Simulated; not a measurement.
# CO on Si (110), part 2 of 4

This session takes Si and sets out to adsorb CO from several starts and take the binding apart.

DFT PBE+D3(BJ), scalar-relativistic, plane waves, PAW. Earlier steps stand in the parts before.

### Step 3. CO, upright, over a hollow (nearest Si) site

input.yaml reads:

```yaml
crystal:
  lattice:
    - [7.6671877225, 0.0, 0.0]
    - [0.0, 5.4215204312, 0.0]
    - [0.0, 0.0, 26.594212949]
  atoms:
    - { symbol: Si, position: [0.25, 0.0, 0.3645087063] }
    - { symbol: Si, position: [0.75, 0.0, 0.3645087063] }
    - { symbol: Si, position: [0.5, 0.25, 0.3645087063] }
    - { symbol: Si, position: [0.0, 0.25, 0.3645087063] }
    - { symbol: Si, position: [0.5, 0.5, 0.436584422] }
    - { symbol: Si, position: [0.0, 0.5, 0.436584422] }
    - { symbol: Si, position: [0.75, 0.75, 0.436584422] }
    - { symbol: Si, position: [0.25, 0.75, 0.436584422] }
    - { symbol: Si, position: [0.75, 0.0091308149, 0.5068988004] }
    - { symbol: Si, position: [0.25, 0.0091308149, 0.5068988004] }
    - { symbol: Si, position: [0.0, 0.2408691851, 0.5068988004] }
    - { symbol: Si, position: [0.5, 0.2408691851, 0.5068988004] }
    - { symbol: Si, position: [0.0, 0.515771838, 0.5717721869] }
    - { symbol: Si, position: [0.5, 0.515771838, 0.5717721869] }
    - { symbol: Si, position: [0.25, 0.734228162, 0.5717721869] }
    - { symbol: Si, position: [0.75, 0.734228162, 0.5717721869] }
    - { symbol: Cl, position: [0.25, 0.8573713796, 0.2929664345] }
    - { symbol: Cl, position: [0.75, 0.8573713796, 0.2929664345] }
    - { symbol: Cl, position: [0.5, 0.3926286204, 0.2929664345] }
    - { symbol: Cl, position: [0.0, 0.3926286204, 0.2929664345] }
    - { symbol: C, position: [0.0, 0.9947427207, 0.6251672621] }
    - { symbol: O, position: [0.0, 0.9947427207, 0.6684097526] }
basis:
  ecutwfc: 420
kpoints:
  mp_grid: { grid: [2, 3, 1] }
hamiltonian:
  xc: pbe
  dispersion: d3bj
scf:
  occupations: { method: gaussian, width: 0.05 }
output:
  forces: true
  eigenvalues: true
  write_density: true
  write_potential: true
  elf: true
  volumetric_format: npy
relax:
  adjacent_minimum: "off"
  f_tol: 0.04
  max_steps: 100
  constraints: [{ sites: [0, 1, 2, 3, 4, 5, 6, 7] }]
efield:
  axis: 3
  dipole_correction: true
  ramp_width: 0.04
```

On the command line:

```bash
> dft run input.yaml --threads 4 --pin off --max-ram 10240MiB --backend cpu --events-out ev --progress --plain --runs-dir out
```

What it wrote:

```text
Warning: RAYON_NUM_THREADS=4 ignored (pool sized by the plan → 4); use --threads N
Engine: dft, x86_64-unknown-linux-gnu
Pseudopotentials: kind: paw
Pseudopotential: Si, paw, valence charge 4, recommended cutoff 420 eV (normal), Si.paw
Pseudopotential: Cl, paw, valence charge 7, recommended cutoff 420 eV (normal), Cl.paw
Pseudopotential: C, paw, valence charge 4, recommended cutoff 420 eV (normal), C.paw
Pseudopotential: O, paw, valence charge 6, recommended cutoff 420 eV (normal), O.paw
Functional definition: PBE
  parameter kappa = 0.804
  parameter beta = 0.06672455060314922
  exchange = pbe_x(kappa = kappa, mu = beta*pi^2/3)
  correlation = pbe_c(beta = beta)
Crystal: 22 atoms, lattice volume = 1105.463 Å³
Basis set: ecut = 420 eV, 21571 PW (Γ), exchange–correlation on 108×80×360 points (8 copies of the dense FFT grid, shifted against one another)
Bands: 73, of which v1, the nominal top of the filled ones, is band 51 counted from 1 (50 counted from 0)
Symmetry: 2 space group operations
Space group: Pm (ITA 6), of the structure as read, at distance tolerance 1.0e-4 Å
k-points: 4 of 6 (time reversal used)
Non-local potential: Si, projectors of the file, l = 0: 2, l = 1: 2, l = 2: 2
Non-local potential: Cl, projectors of the file, l = 0: 2, l = 1: 2, l = 2: 2
Non-local potential: C, projectors of the file, l = 0: 2, l = 1: 2, l = 2: 1
Non-local potential: O, projectors of the file, l = 0: 2, l = 1: 2, l = 2: 1
PAW form: soft (Blöchl's): semilocal exchange-correlation on the pseudo side does not see the compensation charge
PAW one-centre angular grid: Si, 110 points (default); XC on 64 Gauss nodes
PAW one-centre angular grid: Cl, 110 points (default); XC on 64 Gauss nodes
PAW one-centre angular grid: C, 110 points (default); XC on 64 Gauss nodes
PAW one-centre angular grid: O, 110 points (default); XC on 64 Gauss nodes
Initial density: superposition of atomic densities (neutral atoms: chi_scale 0, normalization atom), corrected by the library's trained network
Initial wavefunctions: pseudopotential atomic-orbital guess
Functional: x = pbe(κ = 0.804, μ = 0.2195149727645171), c = pbe(β = 0.06672455060314922)
SCF iter   1: F=—  HF=-15312.546152 eV  |F-HF|=—  |Δ(HF+E_count)|=         —  Δρ=3.98e-3  dr2=5.34e-1  ethr=1.77e-3  p=-0.028 e·Å  D=-4.50e-3 V/Å  ΔV_dip=0.12 eV  dr2_dipole=4.34e-2  V_vac-E_F(+/−)=5.55/5.43 eV  ⟨swp⟩=8.0  Hψ=1595  notcnv=0  defer=23
efield: sawtooth ramp at fractional position 0.9607 (placed from the atoms, in the widest stretch of the axis that holds none; the zero of the levels goes with the place), width 0.0400; the density the first Hamiltonian is built on has a dipole p = -0.028 e·Å; the dipole correction subtracts the counter field D = -4.50e-3 V/Å, which shifts the + side's vacuum level by +0.12 eV against the − side's; the planar-averaged density in the ramp window peaks in size at 9.3e-6 e/Å³
preconditioner: auto → LDOS  [insulator: Δε(μ)=0.148 eV  Ē_g=8.766 eV  σ=0.050 eV  W_gap=0.96  n_scr=116 (ndim 8)  ℏωp=11.2 eV  f_vac=0.557  D(μ)=1.20/eV (n_scr^D=2)  ε∞_Penn≈2.6  β→1.0]
SCF iter   2: F=—  HF=-15312.500795 eV  |F-HF|=—  |Δ(HF+E_count)|=   4.54e-2  Δρ=3.05e-3  dr2=3.63e-1  ethr=5.23e-4  p=0.148 e·Å  D=2.42e-2 V/Å  ΔV_dip=-0.64 eV  dr2_dipole=2.07e-2  V_vac-E_F(+/−)=5.17/5.81 eV  ⟨swp⟩=3.8  Hψ=551  notcnv=0  defer=56
SCF iter   3: F=—  HF=-15312.466775 eV  |F-HF|=—  |Δ(HF+E_count)|=   3.40e-2  Δρ=9.37e-4  dr2=3.53e-2  ethr=3.56e-4  p=0.079 e·Å  D=1.29e-2 V/Å  ΔV_dip=-0.34 eV  dr2_dipole=5.64e-3  V_vac-E_F(+/−)=5.25/5.59 eV  ⟨swp⟩=3.2  Hψ=403  notcnv=0  defer=56
SCF iter   4: F=—  HF=-15312.463085 eV  |F-HF|=—  |Δ(HF+E_count)|=   3.69e-3  Δρ=2.85e-4  dr2=3.29e-3  ethr=3.46e-5  p=0.102 e·Å  D=1.67e-2 V/Å  ΔV_dip=-0.44 eV  dr2_dipole=9.56e-4  V_vac-E_F(+/−)=5.19/5.64 eV  ⟨swp⟩=1.0  Hψ=292  notcnv=0  defer=56
SCF iter   5: F=—  HF=-15312.462971 eV  |F-HF|=—  |Δ(HF+E_count)|=   1.14e-4  Δρ=1.49e-4  dr2=7.76e-4  ethr=3.22e-6  p=0.110 e·Å  D=1.81e-2 V/Å  ΔV_dip=-0.48 eV  dr2_dipole=4.13e-5  V_vac-E_F(+/−)=5.17/5.65 eV  ⟨swp⟩=2.0  Hψ=484  notcnv=0  defer=56
SCF iter   6: F=—  HF=-15312.463086 eV  |F-HF|=—  |Δ(HF+E_count)|=   1.15e-4  Δρ=7.74e-5  dr2=1.76e-4  ethr=7.61e-7  p=0.114 e·Å  D=1.86e-2 V/Å  ΔV_dip=-0.50 eV  dr2_dipole=2.34e-6  V_vac-E_F(+/−)=5.16/5.65 eV  ⟨swp⟩=2.0  Hψ=412  notcnv=0  defer=56
SCF iter   7: F=-15312.463086 eV  HF=-15312.463085 eV  |F-HF|=1.13e-6  |Δ(HF+E_count)|=   7.65e-7  Δρ=2.47e-5  dr2=1.52e-5  ethr=3.92e-8  p=0.114 e·Å  D=1.86e-2 V/Å  ΔV_dip=-0.49 eV  dr2_dipole=2.90e-7  V_vac-E_F(+/−)=5.16/5.65 eV  ⟨swp⟩=25.2  Hψ=3632  notcnv=0
SCF 1 converged in 7 iterations: F = -15312.463086 eV  dr2 = 1.52e-5
relax step   1: F+E_penalty+E_count = -15312.46308646 eV  Δ(F+E_penalty+E_count) = +0.000e0 eV  max|allowed force component| = 4.824e-1 eV/Å  Δτ_max = 0.0000 Å  (7 SCF iters, dr2 threshold 4.00e-5 eV, accepted)
[... from here on, the SCF cycles and remarks between the steps are left out ...]
relax step   2: F+E_penalty+E_count = -15312.59889341 eV  Δ(F+E_penalty+E_count) = -1.358e-1 eV  max|allowed force component| = 6.168e-1 eV/Å  Δτ_max = 0.1950 Å  (7 SCF iters, dr2 threshold 1.45e-5 eV, accepted)
relax step   3: F+E_penalty+E_count = -15312.81213906 eV  Δ(F+E_penalty+E_count) = -2.132e-1 eV  max|allowed force component| = 1.246e0 eV/Å  Δτ_max = 0.1961 Å  (6 SCF iters, dr2 threshold 2.38e-5 eV, accepted)
relax step   4: F+E_penalty+E_count = -15312.87838567 eV  Δ(F+E_penalty+E_count) = -6.625e-2 eV  max|allowed force component| = 5.500e-1 eV/Å  Δτ_max = 0.1980 Å  (6 SCF iters, dr2 threshold 1.00e-4 eV, accepted)
relax step   5: F+E_penalty+E_count = -15312.92025235 eV  Δ(F+E_penalty+E_count) = -4.187e-2 eV  max|allowed force component| = 2.278e-1 eV/Å  Δτ_max = 0.1529 Å  (6 SCF iters, dr2 threshold 5.90e-5 eV, accepted)
relax step   6: F+E_penalty+E_count = -15313.01411571 eV  Δ(F+E_penalty+E_count) = -9.386e-2 eV  max|allowed force component| = 4.121e-1 eV/Å  Δτ_max = 0.1942 Å  (7 SCF iters, dr2 threshold 8.90e-6 eV, accepted)
relax step   7: F+E_penalty+E_count = -15313.12129911 eV  Δ(F+E_penalty+E_count) = -1.072e-1 eV  max|allowed force component| = 7.492e-1 eV/Å  Δτ_max = 0.1902 Å  (7 SCF iters, dr2 threshold 2.91e-5 eV, accepted)
relax step   8: F+E_penalty+E_count = -15313.20190816 eV  Δ(F+E_penalty+E_count) = -8.061e-2 eV  max|allowed force component| = 7.237e-1 eV/Å  Δτ_max = 0.1933 Å  (6 SCF iters, dr2 threshold 1.00e-4 eV, accepted)
relax step   9: F+E_penalty+E_count = -15313.30579247 eV  Δ(F+E_penalty+E_count) = -1.039e-1 eV  max|allowed force component| = 5.796e-1 eV/Å  Δτ_max = 0.1949 Å  (7 SCF iters, dr2 threshold 1.00e-4 eV, accepted)
relax step  10: F+E_penalty+E_count = -15313.49212914 eV  Δ(F+E_penalty+E_count) = -1.863e-1 eV  max|allowed force component| = 8.334e-1 eV/Å  Δτ_max = 0.1945 Å  (6 SCF iters, dr2 threshold 1.00e-4 eV, accepted)
relax step  11: F+E_penalty+E_count = -15313.57770959 eV  Δ(F+E_penalty+E_count) = -8.558e-2 eV  max|allowed force component| = 1.231e0 eV/Å  Δτ_max = 0.1946 Å  (7 SCF iters, dr2 threshold 1.00e-4 eV, accepted)
relax step  12: F+E_penalty+E_count = -15313.70857313 eV  Δ(F+E_penalty+E_count) = -1.309e-1 eV  max|allowed force component| = 8.085e-1 eV/Å  Δτ_max = 0.1982 Å  (7 SCF iters, dr2 threshold 1.00e-4 eV, accepted)
relax step  13: F+E_penalty+E_count = -15313.76523520 eV  Δ(F+E_penalty+E_count) = -5.666e-2 eV  max|allowed force component| = 4.790e-1 eV/Å  Δτ_max = 0.2000 Å  (6 SCF iters, dr2 threshold 1.00e-4 eV, accepted)
relax step  14: F+E_penalty+E_count = -15313.75555453 eV  Δ(F+E_penalty+E_count) = +9.681e-3 eV  max|allowed force component| = 1.753e0 eV/Å  Δτ_max = 0.0809 Å  (6 SCF iters, dr2 threshold 8.05e-5 eV, rejected (line search))
relax step  15: F+E_penalty+E_count = -15313.77311880 eV  Δ(F+E_penalty+E_count) = -7.884e-3 eV  max|allowed force component| = 1.164e-1 eV/Å  Δτ_max = 0.0394 Å  (9 SCF iters, accepted)
relax step  16: F+E_penalty+E_count = -15313.77429982 eV  Δ(F+E_penalty+E_count) = -1.181e-3 eV  max|allowed force component| = 5.491e-2 eV/Å  Δτ_max = 0.0435 Å  (8 SCF iters, accepted)
relax step  17: F+E_penalty+E_count = -15313.77452178 eV  Δ(F+E_penalty+E_count) = -2.220e-4 eV  max|allowed force component| = 8.820e-3 eV/Å  Δτ_max = 0.0113 Å  (7 SCF iters, accepted)
WARN: The output density's exchange-correlation potential varies sharply where the density is thin. Do not read a vacuum level from v_tot or v_xc, or from such a field of the output density. On a cell that repeats whose density bears no net charge and no dipole along the vacuum's axis use v_es (v_loc + v_h of the components); under efield.dipole_correction with no amplitude use v_es + v_field, which holds any external_charges[].barrier, or the levels of the report's work_function block, which leave it out; under a non-zero efield.amplitude the vacuum is tilted and has no level; on a cell that repeats and bears such a dipole with no correction it is tilted too, and efield.dipole_correction with no amplitude gives each side of its ramp a level where efield: is served; in a cell that repeats whose density bears a net charge (total_charge, or a fill off its count) it is curved and has none; of a slab under crystal.periodic whose density bears no net charge use v_es, which has a level on each side, short of where the two are joined; of another it falls or rises all the way out and has none; of a slab beside external_charges read slab_vacuum_level instead, which it has where they leave it neutral. The grid or the basis barely resolves most such structure, and the values can differ between equally converged runs; as a rule a tighter scf.convergence.dr2_threshold does not remove it. Where the density itself ripples (under the LDA too) a higher basis.ecutwfc lessens it. The files hold the spikes' plane waves up to the density's cutoff. Files: v_tot_of_output_density and the like, and their columns of v_z.tsv (output.write_potential); v_xc_of_output_density and the like, and their columns of v_comp_z.tsv (output.write_potential_components). Measured: with its Gaussian average of σ = 0.25 Å subtracted twice, the exchange-correlation potential is over 0.1 eV at 24 of the grid points where the equally averaged density (valence and model cores) is under 1e-3 e/Å³, and 0.168 eV at the most among them, at an averaged density of 9.8e-4 e/Å³. The input density's (outcome.potential() and, of a run that writes arrays, v_tot and v_xc) is over 0.1 eV, so measured, at 23 points of its own thin density, 0.168 eV at the most. See output.write_potential in the manual, Limitations
SCF converged after 7 iterations
Free energy (F): -15313.774522 eV
Harris-Foulkes:  -15313.774522 eV  (|F-HF|=4.43e-9)
Internal energy: -15313.774427 eV  (E = F + TS)
E sigma→0 (E₀):  -15313.774474 eV
Entropy (-TS):   -0.000095 eV (-0.004 meV/atom)
Fermi energy:    -0.835173 eV
Dipole field:    D = 0.034879 V/Å  (p = 0.213082 e·Å, saw-weighted, corrected)
Work function:   Φ+ = 4.6501 eV   Φ− = 5.5776 eV
Levels:          The Fermi level and band energies are counted from a zero that moves with the ramp; work functions are not
--- Per-component energies (eV) ---
  E_band       = -719.626577
  E_kinetic    = 1548.786423
  E_local      = -35705.671258  (includes V_loc(G=0)·N_el)
  E_nonlocal   = 607.526754
  E_hartree    = 17137.772724
  E_xc         = -1428.185180
  E_vxc        = -1382.093787  (∫ρ·V_xc dr)
  E_paw        = -11097.214264  (= ΣΔE_a)
  E_vpaw       = -67.544533  (= ΣTr[D̂ρ^β])
  E_aug_tail   = 0.002902  (compensation charges beyond the density's cutoff)
  E_efield     = 0.003716  (sawtooth field / dipole correction)
  E_vefield    = 3.834687  (∫n·V_field dr)
  E_ewald      = 13628.319271
  E_disp       = -5.115516  (pairwise vdW)
  E_smearing   = -0.000095  (= −TS)
  E_closure    = -0.000000  (closes the sum)
  Σ components = -15313.774522   (vs F -15313.774522, Δ=0.00e0)
--- Forces (eV/Å), atoms counted from 1 ---
  atom   1  Si    -0.03285877     0.54489866     0.15409316
  atom   2  Si     0.03285877     0.54489866     0.15409316
  atom   3  Si     0.00000000    -0.61940818     0.17407471
  atom   4  Si     0.00000000    -0.50861587     0.19241566
  atom   5  Si     0.00000000     0.22977207    -0.09110700
  atom   6  Si     0.00000000     0.22433849    -0.37353862
  atom   7  Si    -0.02977265    -0.20720197    -0.10488970
  atom   8  Si     0.02977265    -0.20720197    -0.10488970
  atom   9  Si     0.00312738    -0.00392315     0.00072786
  atom  10  Si    -0.00312738    -0.00392315     0.00072786
  atom  11  Si     0.00000000     0.00138520     0.00178341
  atom  12  Si     0.00000000    -0.00103562     0.00379129
  atom  13  Si     0.00000000     0.00008863    -0.00881995
  atom  14  Si     0.00000000     0.00132594     0.00095932
  atom  15  Si     0.00184038     0.00360595     0.00016154
  atom  16  Si    -0.00184038     0.00360595     0.00016154
  atom  17  Cl    -0.00170263    -0.00153422    -0.00690045
  atom  18  Cl     0.00170263    -0.00153422    -0.00690045
  atom  19  Cl     0.00000000     0.00044576     0.00744008
  atom  20  Cl     0.00000000     0.00546115     0.00656671
  atom  21  C      0.00000000    -0.00729376    -0.00493743
  atom  22  O      0.00000000     0.00183740     0.00491365
  max |Σ_I F_I| component: 7.33e-5 eV/Å
--- Band table (eV) ---
  k-point 0: bands = ["-25.7648", "-16.9951", "-16.4907", "-16.4552", "-16.1507", "-12.8734", "-12.2046", "-11.1494", "-10.5491", "-10.4418", "-9.9450", "-9.5805", "-9.3124", "-9.1145", "-8.6465", "-8.5176", "-8.4896", "-8.2682", "-7.8289", "-7.4188", "-7.0850", "-6.6777", "-6.3527", "-6.1013", "-5.5632", "-5.4524", "-5.4019", "-5.4003", "-4.8204", "-4.5962", "-4.5748", "-4.4838", "-4.3999", "-4.2761", "-4.2751", "-4.1918", "-4.0600", "-3.5380", "-3.4642", "-3.2496", "-3.1759", "-2.9238", "-2.6921", "-2.6041", "-2.5897", "-2.4409", "-2.2789", "-1.6841", "-1.4978", "-1.4874", "-0.9424", "-0.7280", "-0.0406", "0.1235", "0.2354", "0.4734", "0.6900", "0.7895", "0.8569", "1.4310", "1.4369", "1.8419", "1.9037", "2.0816", "2.1890", "2.2613", "2.4422", "2.7426", "2.9282", "3.0880", "3.2839", "3.4416", "3.5972"]
[... 3 lines left out ...]
--- Relaxed structure (17 steps of the walk, 16 accepted, 0 SCFs on fresh bases) ---
  F+E_penalty+E_count = -15313.77452178 eV   max|allowed force component| = 8.820e-3 eV/Å
  atoms:
    - { symbol: Si, position: [0.25, 0.0, 0.3645087063] }
    - { symbol: Si, position: [0.75, 0.0, 0.3645087063] }
    - { symbol: Si, position: [0.5, 0.25, 0.3645087063] }
    - { symbol: Si, position: [0.0, 0.25, 0.3645087063] }
    - { symbol: Si, position: [0.5, 0.5, 0.436584422] }
    - { symbol: Si, position: [0.0, 0.5, 0.436584422] }
    - { symbol: Si, position: [0.75, 0.75, 0.436584422] }
    - { symbol: Si, position: [0.25, 0.75, 0.436584422] }
    - { symbol: Si, position: [0.7488945561860375, -0.006415815402113427, 0.5095281794567801] }
    - { symbol: Si, position: [0.25110544381396255, -0.006415815402113427, 0.5095281794567801] }
    - { symbol: Si, position: [0.0, 0.23670532923146992, 0.505831718493715] }
    - { symbol: Si, position: [0.5, 0.24057222132518835, 0.5082503436729993] }
    - { symbol: Si, position: [0.0, 0.5404071240810113, 0.5681068398299086] }
    - { symbol: Si, position: [0.5, 0.5803892945854698, 0.5618512572315877] }
    - { symbol: Si, position: [0.25127202601652987, 0.7907841386090296, 0.5890155606963271] }
    - { symbol: Si, position: [0.7487279739834704, 0.7907841386090296, 0.5890155606963271] }
    - { symbol: Cl, position: [0.2504309608847974, 0.8616818368715299, 0.2925520214850812] }
    - { symbol: Cl, position: [0.7495690391152028, 0.8616818368715299, 0.2925520214850812] }
    - { symbol: Cl, position: [0.5, 0.3974901986816385, 0.29352974560198486] }
    - { symbol: Cl, position: [0.0, 0.3961106501222636, 0.2933169155233124] }
    - { symbol: C, position: [0.0, 1.3617098332830873, 0.6277185914864205] }
    - { symbol: O, position: [0.0, 1.2844471699444866, 0.6679317434827419] }
```

It took 2.8 min on 4 threads of AMD EPYC 7R43 (Zen 3), shared host; peak memory 1.7 GiB.

The steps of the relaxation:

```csv
step,E - E(step 1) (eV/cell),largest force component (eV/Å)
1,0.0000,0.4824
2,-0.1358,0.6168
3,-0.3491,1.2455
4,-0.4153,0.5500
5,-0.4572,0.2278
6,-0.5510,0.4121
7,-0.6582,0.7492
8,-0.7388,0.7237
9,-0.8427,0.5796
10,-1.0290,0.8334
11,-1.1146,1.2306
12,-1.2455,0.8085
13,-1.3021,0.4790
14,-1.2925,1.7527
15,-1.3100,0.1164
16,-1.3112,0.0549
17,-1.3114,0.0088
```

Step 1 is the start. Step 14 was tried and not accepted.

This gives gap on the mesh 0.21 eV (a mesh can miss band crossings, so it may be none); dipole along +c 0.213 e·Å per cell.

Density in a lattice plane of the grid's cell (edges 5.42 and 26.59 Å, at 0.000 of the third edge), which holds Si and Cl and C and O.

Values in e/Å³, 12 rows by 6 columns:
```
0.00 0.00 0.00 0.00 0.00 0.00
0.00 0.00 0.00 0.00 0.00 0.00
0.00 0.00 0.00 0.00 0.00 0.00
0.02 1.53 5.89 0.15 0.01 0.00
0.02 0.05 0.33 0.27 0.36 0.09
0.18 0.21 0.32 0.18 0.05 0.04
0.03 0.10 0.43 0.31 0.25 0.05
0.07 0.28 0.78 0.31 0.03 0.02
0.01 0.03 0.22 0.14 0.02 0.01
0.00 0.00 0.00 0.00 0.00 0.00
0.00 0.00 0.00 0.00 0.00 0.00
0.00 0.00 0.00 0.00 0.00 0.00
```
Columns run along the first of these edges and rows up along the second, over one cell in 6 and 12 even steps from the bottom left corner. Atoms in the plane (fractional): Si at (0.25, 0.36), Si at (0.50, 0.44), Si at (0.24, 0.51), Si at (0.54, 0.57), Cl at (0.40, 0.29), C at (0.36, 0.63), O at (0.28, 0.67).

ELF in the same plane.

Values, 12 rows by 6 columns:
```
0.00 0.00 0.00 0.00 0.00 0.00
0.00 0.00 0.00 0.00 0.00 0.00
0.00 0.01 0.02 0.00 0.00 0.00
0.05 0.84 0.51 0.39 0.01 0.00
0.02 0.09 0.53 0.22 0.59 0.18
0.47 0.28 0.41 0.44 0.05 0.03
0.03 0.22 0.86 0.43 0.52 0.08
0.13 0.37 0.82 0.64 0.06 0.01
0.00 0.30 0.74 0.60 0.04 0.00
0.00 0.00 0.00 0.00 0.00 0.00
0.00 0.00 0.00 0.00 0.00 0.00
0.00 0.00 0.00 0.00 0.00 0.00
```
Columns run along the first of these edges and rows up along the second, over one cell in 6 and 12 even steps from the bottom left corner. Atoms in the plane (fractional): Si at (0.25, 0.36), Si at (0.50, 0.44), Si at (0.24, 0.51), Si at (0.54, 0.57), Cl at (0.40, 0.29), C at (0.36, 0.63), O at (0.28, 0.67).

Both are smooth fields of the valence electrons: close to the nuclei they are not physical.

The highest ELF values outside the cores: 0.98 beside Si, off the lines to its neighbours, 1.1 Å from Si; 0.97 on the Si–Si line, 1.1 Å from Si; 0.94 on the C–Si line, 0.6 Å from C.

[end of part 2 of 4]
